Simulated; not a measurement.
# CH2Ga (doublet): wave-function methods side by side at a displaced geometry (v2), cc-pVDZ, part 2 of 2

Gaussian basis; cc-pVDZ, core rule «outside noble gas», up to 15 orbitals frozen.

## (8) CCSDT(Q) on UHF

in.yaml

```yaml
crystal:
  periodic: [false, false, false]
  atoms:
    - {symbol: C, position_ang: [0.138385, -0.005727, 1.652512]}
    - {symbol: Ga, position_ang: [-0.026489, 0.002647, -0.350797]}
    - {symbol: H, position_ang: [0.050131, -0.929486, 2.278123]}
    - {symbol: H, position_ang: [0.133240, 0.814663, 2.296337]}
basis:
  gaussian: {orbitals: cc-pVDZ}
magnetization: {spin_polarized: true, initial_magnetization: 1}
correlation: {method: ccsdt_q, electrons: outside_noble_gas}
```

Launch:

```sh
$ dft run in.yaml --threads 1 --pin off --events-out ev --progress --plain --max-ram 2393MiB
```

What it wrote:

```text
Functional definition: HF
  name "HF"
  cite "Fock, Z. Phys. 61, 126 (1930) doi:10.1007/BF01340294"
  parent pbe
  exchange = exact_x
  correlation = 0
984 factors; integrals over basis functions are off by at most 2.1e-7 eV
mean field evaluation 1: about -53390.0120 eV, gradient 1.9e1 eV
mean field evaluation 2: about -53390.0340 eV, gradient 1.9e1 eV
mean field evaluation 4: about -53393.2350 eV, gradient 2.9e0 eV
mean field evaluation 8: about -53393.8030 eV, gradient 6.7e-1 eV
mean field evaluation 16: about -53393.8424 eV, gradient 8.8e-6 eV
mean field evaluation 32: about -53393.8407 eV, gradient 7.4e-2 eV
mean field evaluation 64: about -53393.8337 eV, gradient 1.5e-1 eV
mean field evaluation 96: about -53392.3453 eV, gradient 4.2e-1 eV
mean field evaluation 128: about -53391.6007 eV, gradient 6.3e0 eV
mean field evaluation 160: about -53392.3462 eV, gradient 1.4e-1 eV
mean field evaluation 192: about -53392.1971 eV, gradient 9.1e-3 eV
mean field evaluation 224: about -53390.1826 eV, gradient 1.5e0 eV
mean field evaluation 256: about -53390.8928 eV, gradient 2.6e0 eV
mean field evaluation 288: about -53390.5687 eV, gradient 6.1e-2 eV
mean field evaluation 320: about -53393.7942 eV, gradient 5.8e-1 eV
mean field evaluation 352: about -53391.4880 eV, gradient 1.3e-2 eV
mean field evaluation 384: about -53390.7625 eV, gradient 6.6e-1 eV
mean field evaluation 416: about -53390.2704 eV, gradient 3.2e0 eV
mean field evaluation 448: about -53386.5217 eV, gradient 1.0e1 eV
mean field evaluation 480: about -53391.4575 eV, gradient 2.0e-1 eV
mean field -53393.84239079 eV, -1962.1875162154 hartree, gradient 1.7e-6 eV, S^2 0.779327; 14 other end points of the search recorded, 0 dependent functions left out
determinant -53393.84239079 eV, -1962.1875162154 hartree, with singles and doubles -53399.06047530 eV, -1962.3792772842 hartree
determinant -53392.34771143 eV, -1962.1325877620 hartree, with singles and doubles -53397.64699367 eV, -1962.3273327921 hartree
determinant -53392.19706858 eV, -1962.1270517392 hartree, with singles and doubles -53397.61306487 eV, -1962.3260859319 hartree
determinant -53392.19385961 eV, -1962.1269338117 hartree, with singles and doubles -53398.01466993 eV, -1962.3408446456 hartree
determinant -53391.99941506 eV, -1962.1197881063 hartree, with singles and doubles -53396.60870254 eV, -1962.2891762971 hartree
determinant -53391.48796573 eV, -1962.1009926901 hartree, with singles and doubles -53396.38249992 eV, -1962.2808635040 hartree
determinant -53391.06588452 eV, -1962.0854814917 hartree, with singles and doubles -53396.20632087 eV, -1962.2743890435 hartree
determinant -53390.75571879 eV, -1962.0740831115 hartree, with singles and doubles -53395.87709715 eV, -1962.2622902950 hartree
determinant -53390.56923071 eV, -1962.0672298010 hartree, with singles and doubles -53395.63584340 eV, -1962.2534243832 hartree
15 core orbitals not correlated: weight in the atoms' cores, before any rotation towards them, 0.994 or more for the frozen orbitals, at most 0.004 for the correlated occupied ones
reference -53393.84239079 eV, -1962.1875162154 hartree; 5, 4 occupied and 31, 32 virtual orbitals, 984 factors
second order -4.34483017 eV of doubles, -0.00000000 eV of singles
cycle   1  -4.93984897 eV  change   -6.0e-1 eV  update   7.6e-2
cycle   2  -5.30987203 eV  change   -3.7e-1 eV  update   3.6e-2
cycle   3  -5.37049242 eV  change   -6.1e-2 eV  update   1.7e-2
cycle   4  -5.36311130 eV  change    7.4e-3 eV  update   8.8e-3
cycle   5  -5.36686884 eV  change   -3.8e-3 eV  update   4.7e-3
cycle   6  -5.36974787 eV  change   -2.9e-3 eV  update   2.6e-3
cycle   7  -5.36977395 eV  change   -2.6e-5 eV  update   1.3e-3
cycle   8  -5.37037493 eV  change   -6.0e-4 eV  update   8.2e-4
cycle   9  -5.37064356 eV  change   -2.7e-4 eV  update   5.2e-4
cycle  10  -5.37021555 eV  change    4.3e-4 eV  update   3.8e-4
cycle  11  -5.37034633 eV  change   -1.3e-4 eV  update   2.9e-4
cycle  12  -5.37033908 eV  change    7.2e-6 eV  update   2.4e-4
cycle  13  -5.37058248 eV  change   -2.4e-4 eV  update   1.6e-4
cycle  14  -5.37061309 eV  change   -3.1e-5 eV  update   9.3e-5
cycle  15  -5.37055555 eV  change    5.8e-5 eV  update   5.2e-5
cycle  16  -5.37053326 eV  change    2.2e-5 eV  update   2.9e-5
cycle  17  -5.37052321 eV  change    1.0e-5 eV  update   1.7e-5
cycle  18  -5.37052428 eV  change   -1.1e-6 eV  update   8.6e-6
cycle  19  -5.37053156 eV  change   -7.3e-6 eV  update   4.5e-6
cycle  20  -5.37053329 eV  change   -1.7e-6 eV  update   2.5e-6
cycle  21  -5.37053383 eV  change   -5.4e-7 eV  update   1.4e-6
cycle  22  -5.37053417 eV  change   -3.4e-7 eV  update   9.5e-7
perturbative correction -0.00829526 eV, -0.0003048450 hartree
Total energy: -53399.22122022 eV, -1962.3851845509 hartree
```

Run time: 53 s. Hardware: 1 thread of Arm Neoverse N1, shared host; peak memory 0.26 GiB.

From the report: ⟨S²⟩ of the determinant 0.779 (pure doublet: 0.75); correlation -5.3788 eV; T1 0.021; largest double amplitude 0.09.

## (9) CASSCF and MRCISD+Q, 9 electrons in 10 orbitals

in.yaml: that of step 8 with these lines changed.

```diff
@@ -9,3 +9,3 @@
   gaussian: {orbitals: cc-pVDZ}
-magnetization: {spin_polarized: true, initial_magnetization: 1}
-correlation: {method: ccsdt_q, electrons: outside_noble_gas}
+magnetization: {spin_polarized: false, initial_magnetization: 1}
+correlation: {method: fic_mrcisd_q, electrons: outside_noble_gas, active_space: {window: {electrons: 9, orbitals: 10}, shells: [{species: C, l: s, shell: 2}, {species: C, l: p, shell: 2}, {species: Ga, l: s, shell: 4}, {species: Ga, l: p, shell: 4}, {species: H, l: s, shell: 1}]}}
```

The command is unchanged.

What it wrote:

```text
Functional definition: HF
  name "HF"
  cite "Fock, Z. Phys. 61, 126 (1930) doi:10.1007/BF01340294"
  parent pbe
  exchange = exact_x
  correlation = 0
984 factors; integrals over basis functions are off by at most 2.1e-7 eV
mean field evaluation 1: about -53389.5418 eV, gradient 2.6e1 eV
mean field evaluation 2: about -53389.5633 eV, gradient 2.6e1 eV
mean field evaluation 4: about -53393.0664 eV, gradient 3.7e0 eV
mean field evaluation 8: about -53393.6621 eV, gradient 1.2e0 eV
mean field evaluation 16: about -53393.7421 eV, gradient 2.9e-6 eV
mean field evaluation 32: about -53393.3774 eV, gradient 4.0e0 eV
mean field -53393.74211162 eV, -1962.1838310239 hartree, gradient 2.1e-6 eV, S^2 0.750000; 3 other end points of the search recorded, 0 dependent functions left out
reference -53393.74211162 eV, -1962.1838310239 hartree; 20, 19 occupied and 31, 32 virtual orbitals, 984 factors
state -53396.17934303 eV, -1962.2733976261 hartree
contracted CI cycle   1: correlation 0.00000000 eV, 0.0000000000 hartree, residual 1.42e1 eV
contracted CI cycle   2: correlation -2.76440190 eV, -0.1015898962 hartree, residual 2.89e0 eV
contracted CI cycle   3: correlation -2.87835621 eV, -0.1057776398 hartree, residual 6.27e-1 eV
contracted CI cycle   4: correlation -2.88389369 eV, -0.1059811382 hartree, residual 1.64e-1 eV
contracted CI cycle   5: correlation -2.88428126 eV, -0.1059953814 hartree, residual 4.42e-2 eV
contracted CI cycle   6: correlation -2.88430826 eV, -0.1059963734 hartree, residual 1.13e-2 eV
contracted CI cycle   7: correlation -2.88431007 eV, -0.1059964402 hartree, residual 3.05e-3 eV
contracted CI cycle   8: correlation -2.88431021 eV, -0.1059964450 hartree, residual 8.62e-4 eV
state -53396.17934303 eV, -1962.2733976261 hartree; corrected -53399.21010438 eV, -1962.3847760515 hartree
Total energy: -53399.21010438 eV, -1962.3847760515 hartree
Checks for a lower state left out: starts, orbital_swaps
```

It took 29 s on 1 thread of Arm Neoverse N1, shared host; peak memory 0.82 GiB.

From the report: 52,920 determinants; active occupations 1.98, 1.98, 1.97, 1.91, 1.00, 0.06, 0.04, 0.03, 0.02, 0.02.

## (10) CASSCF and MRCISD+Q(relaxed), 9 electrons in 10 orbitals

in.yaml

```yaml
crystal:
  periodic: [false, false, false]
  atoms:
    - {symbol: C, position_ang: [0.138385, -0.005727, 1.652512]}
    - {symbol: Ga, position_ang: [-0.026489, 0.002647, -0.350797]}
    - {symbol: H, position_ang: [0.050131, -0.929486, 2.278123]}
    - {symbol: H, position_ang: [0.133240, 0.814663, 2.296337]}
basis:
  gaussian: {orbitals: cc-pVDZ}
magnetization: {spin_polarized: false, initial_magnetization: 1}
correlation: {method: fic_mrcisd_q_relaxed, electrons: outside_noble_gas, active_space: {window: {electrons: 9, orbitals: 10}, shells: [{species: C, l: s, shell: 2}, {species: C, l: p, shell: 2}, {species: Ga, l: s, shell: 4}, {species: Ga, l: p, shell: 4}, {species: H, l: s, shell: 1}]}}
```

Launched as before.

What it wrote:

```text
Functional definition: HF
  name "HF"
  cite "Fock, Z. Phys. 61, 126 (1930) doi:10.1007/BF01340294"
  parent pbe
  exchange = exact_x
  correlation = 0
984 factors; integrals over basis functions are off by at most 2.1e-7 eV
mean field evaluation 1: about -53389.5418 eV, gradient 2.6e1 eV
mean field evaluation 2: about -53389.5633 eV, gradient 2.6e1 eV
mean field evaluation 4: about -53393.0664 eV, gradient 3.7e0 eV
mean field evaluation 8: about -53393.6621 eV, gradient 1.2e0 eV
mean field evaluation 16: about -53393.7421 eV, gradient 2.9e-6 eV
mean field evaluation 32: about -53393.3774 eV, gradient 4.0e0 eV
mean field -53393.74211162 eV, -1962.1838310239 hartree, gradient 2.1e-6 eV, S^2 0.750000; 3 other end points of the search recorded, 0 dependent functions left out
reference -53393.74211162 eV, -1962.1838310239 hartree; 20, 19 occupied and 31, 32 virtual orbitals, 984 factors
state -53396.17934303 eV, -1962.2733976261 hartree
contracted CI cycle   1: correlation 0.00000000 eV, 0.0000000000 hartree, residual 1.42e1 eV
contracted CI cycle   2: correlation -2.76440190 eV, -0.1015898962 hartree, residual 3.08e0 eV
contracted CI cycle   3: correlation -2.89113938 eV, -0.1062474125 hartree, residual 1.08e0 eV
contracted CI cycle   4: correlation -2.90751164 eV, -0.1068490819 hartree, residual 4.46e-1 eV
contracted CI cycle   5: correlation -2.91054635 eV, -0.1069606056 hartree, residual 2.06e-1 eV
contracted CI cycle   6: correlation -2.91126427 eV, -0.1069869885 hartree, residual 1.06e-1 eV
contracted CI cycle   7: correlation -2.91142583 eV, -0.1069929258 hartree, residual 5.18e-2 eV
contracted CI cycle   8: correlation -2.91146532 eV, -0.1069943772 hartree, residual 2.33e-2 eV
contracted CI cycle   9: correlation -2.91147312 eV, -0.1069946638 hartree, residual 1.12e-2 eV
contracted CI cycle  10: correlation -2.91147497 eV, -0.1069947318 hartree, residual 5.87e-3 eV
contracted CI cycle  11: correlation -2.91147556 eV, -0.1069947535 hartree, residual 3.41e-3 eV
contracted CI cycle  12: correlation -2.91147579 eV, -0.1069947616 hartree, residual 2.03e-3 eV
contracted CI cycle  13: correlation -2.91147587 eV, -0.1069947648 hartree, residual 1.26e-3 eV
state -53396.17934303 eV, -1962.2733976261 hartree; corrected -53399.24239768 eV, -1962.3859628084 hartree
Total energy: -53399.24239768 eV, -1962.3859628084 hartree
Checks for a lower state left out: starts, orbital_swaps
```

Wall time 44 s (1 thread of Arm Neoverse N1, shared host); peak memory 0.83 GiB.

From the report: 52,920 determinants; active occupations 1.98, 1.98, 1.97, 1.91, 1.00, 0.06, 0.04, 0.03, 0.02, 0.02.

## (11) CASSCF and NEVPT2, 9 electrons in 10 orbitals

in.yaml

```yaml
crystal:
  periodic: [false, false, false]
  atoms:
    - {symbol: C, position_ang: [0.138385, -0.005727, 1.652512]}
    - {symbol: Ga, position_ang: [-0.026489, 0.002647, -0.350797]}
    - {symbol: H, position_ang: [0.050131, -0.929486, 2.278123]}
    - {symbol: H, position_ang: [0.133240, 0.814663, 2.296337]}
basis:
  gaussian: {orbitals: cc-pVDZ}
magnetization: {spin_polarized: false, initial_magnetization: 1}
correlation: {method: sc_nevpt2, electrons: outside_noble_gas, active_space: {window: {electrons: 9, orbitals: 10}, shells: [{species: C, l: s, shell: 2}, {species: C, l: p, shell: 2}, {species: Ga, l: s, shell: 4}, {species: Ga, l: p, shell: 4}, {species: H, l: s, shell: 1}]}}
```

Same command.

What it wrote:

```text
Functional definition: HF
  name "HF"
  cite "Fock, Z. Phys. 61, 126 (1930) doi:10.1007/BF01340294"
  parent pbe
  exchange = exact_x
  correlation = 0
984 factors; integrals over basis functions are off by at most 2.1e-7 eV
mean field evaluation 1: about -53389.5418 eV, gradient 2.6e1 eV
mean field evaluation 2: about -53389.5633 eV, gradient 2.6e1 eV
mean field evaluation 4: about -53393.0664 eV, gradient 3.7e0 eV
mean field evaluation 8: about -53393.6621 eV, gradient 1.2e0 eV
mean field evaluation 16: about -53393.7421 eV, gradient 2.9e-6 eV
mean field evaluation 32: about -53393.3774 eV, gradient 4.0e0 eV
mean field -53393.74211162 eV, -1962.1838310239 hartree, gradient 2.1e-6 eV, S^2 0.750000; 3 other end points of the search recorded, 0 dependent functions left out
reference -53393.74211162 eV, -1962.1838310239 hartree; 20, 19 occupied and 31, 32 virtual orbitals, 984 factors
state -53396.17934303 eV, -1962.2733976261 hartree
state -53396.17934303 eV, -1962.2733976261 hartree; corrected -53398.46959661 eV, -1962.3575628929 hartree
Total energy: -53398.46959661 eV, -1962.3575628929 hartree
Checks for a lower state left out: starts, orbital_swaps
```

Wall time 17 s (1 thread of Arm Neoverse N1, shared host).

From the report: 52,920 determinants; active occupations 1.98, 1.98, 1.97, 1.91, 1.00, 0.06, 0.04, 0.03, 0.02, 0.02.

## (12) How many determinants matter

Natural occupations of the CASSCF valence state about the gap (report; correlated orbitals 1 to 10): 1.982, 1.976, 1.974, 1.909, 0.996, 0.057, 0.036, 0.026, 0.024, 0.019. The count of effectively unpaired electrons, Σ n²(2 − n)², is 1.06; a single determinant of this spin has 1.

## (13) All levels against the top one

The yardstick is UCCSDT(Q), where the cluster series has nearly closed. Rows without a time come out of other runs: HF, MP2 and CCSD of CCSD(T), CCSDT of CCSDT(Q), CASSCF and MRCISD of the multireference runs.

Differences are taken before rounding.

```tsv
method	energy from the lowest RHF (kcal/mol)	from UCCSDT(Q) (kcal/mol)	time
RHF	0.00	+126.35	
UHF	-2.31	+124.04	
RMP2	-102.82	+23.54	
UMP2	-102.51	+23.85	
RCCSD	-122.62	+3.74	
UCCSD	-122.66	+3.69	
RCCSD(T)	-125.64	+0.72	7 s
UCCSD(T)	-125.64	+0.71	14 s
BCCD(T)	-125.65	+0.70	7.5 s
RCCSDT	-126.15	+0.21	
UCCSDT	-126.16	+0.19	
RCCSDT(Q)	-126.33	+0.02	42 s
UCCSDT(Q)	-126.35	0	53 s
CASSCF valence	-56.21	+70.15	
NEVPT2 valence	-109.02	+17.33	17 s
MRCISD valence	-122.72	+3.63	
MRCISD+Q valence	-126.10	+0.26	29 s
MRCISD+Q(relaxed) valence	-126.84	-0.49	44 s
```

Among the levels timed on like hardware and quicker than the yardstick, those that no quicker one beats, quickest first: RCCSD(T) (7 s, +0.72 kcal/mol); BCCD(T) (7.5 s, +0.70 kcal/mol); MRCISD+Q valence (29 s, +0.26 kcal/mol); RCCSDT(Q) (42 s, +0.02 kcal/mol).

Not comparable, so not listed: CISD (they don't share determinant, frozen orbitals or solution with the rows shown, or repeat one).

## (14) Results

What follows sums up all 2 parts.

| quantity | value |
| --- | --- |
| UCCSDT(Q) below the RHF energy | -5.4792 eV |
| RMP2 from UCCSDT(Q) | +23.54 kcal/mol |
| UMP2 from UCCSDT(Q) | +23.85 kcal/mol |
| RCCSD from UCCSDT(Q) | +3.74 kcal/mol |
| RCCSD(T) from UCCSDT(Q) | +0.72 kcal/mol |
| UCCSD(T) from UCCSDT(Q) | +0.71 kcal/mol |
| RCCSDT(Q) from UCCSDT(Q) | +0.02 kcal/mol |
| NEVPT2 valence from UCCSDT(Q) | +17.33 kcal/mol |
| MRCISD+Q valence from UCCSDT(Q) | +0.26 kcal/mol |
| MRCISD+Q(relaxed) valence from UCCSDT(Q) | -0.49 kcal/mol |
| levels within 1 kcal/mol (43 meV) | RCCSD(T), UCCSD(T), BCCD(T), RCCSDT, UCCSDT, RCCSDT(Q), MRCISD+Q valence, MRCISD+Q(relaxed) valence |
| T1 diagnostic | 0.019 |
| effectively unpaired electrons | 1.06 |

**Reading.** RCCSD(T) misses by +0.72 kcal/mol, 0.6 % of the correlation energy. One determinant dominates. Of the multireference levels listed MRCISD+Q valence comes nearest in total energy (+0.26 kcal/mol), which doesn't show that its space is the better one. These misses are within one basis, not against nature; the frozen cores of restricted and unrestricted runs differ, which can shift their rows.

RCCSDT(Q) reaches 0.02 kcal/mol from the reference in 42 s, where UCCSDT(Q) took 53 s; the quickest level in the cost chart, RCCSD(T), takes 7 s and misses by 0.72 kcal/mol.
